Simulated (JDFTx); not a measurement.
The system is Si2Ru.

```
Ru Si
1.0
     0.00000    2.84129    2.84129
     2.84129    0.00000    2.84129
     2.84129    2.84129    0.00000
Ru Si
1 2
Direct
  0.00000 0.00000 0.00000
  0.75000 0.75000 0.75000
  0.25000 0.25000 0.25000
```

The cell comes from a database or a generator and needn't be the stable form of this composition.

- Program: JDFTx 1.7.0 (patched build)
- Task: single point
- Functional: PBEsol
- Potentials or basis: PseudoDojo-SR-PBEsol-0.4.1-standard with smoothed tails
- Cutoff: 1143 eV
- Density cutoff: 9143 eV
- k mesh: 8 × 8 × 8
- Occupations: fermi-dirac, width 0.05 eV
- Spin: no spin polarisation

On this cell: pressure -5.0 GPa; largest force zero by symmetry; band gap on the k mesh none (metal or under the smearing width).

The same run follows on a disturbed copy (atoms moved at random, drawn with an rms of 0.05 Å):

```
CELL_PARAMETERS angstrom
0.00000 2.84129 2.84129
2.84129 0.00000 2.84129
2.84129 2.84129 0.00000
ATOMIC_POSITIONS crystal
Ru 0.00667 0.98459 0.00302
Si 0.74663 0.75500 0.74877
Si 0.26068 0.23963 0.26174
```

Problem. What does the disturbed cell give?

Solution. The energy (extrapolated to zero smearing) moves by +7.0 meV/atom; pressure -4.6 GPa; largest force 0.354 eV/Å; band gap on the k mesh none (metal or under the smearing width).

Forces on the atoms (eV/Å):
```
Ru   0.313 -0.012  0.165
Si  -0.181  0.273 -0.095
Si  -0.133 -0.261 -0.070
```

Stress tensor (GPa, compression positive):
```
-4.57  0.10 -2.60
 0.10 -4.66  0.23
-2.60  0.23 -4.54
```

Caveats: the empty levels aren't tightly converged (some runs).

Cost: of two timed runs behind this (PBEsol single point; inputs of 3 atoms), the shorter took 2.8 min of wall time and the longer 26 min, on one thread of Arm Neoverse V1. Launch command: `jdftx -c 1 -i Si2Ru.in -o Si2Ru.out`. The hosts were shared with other jobs, which can slow a run.
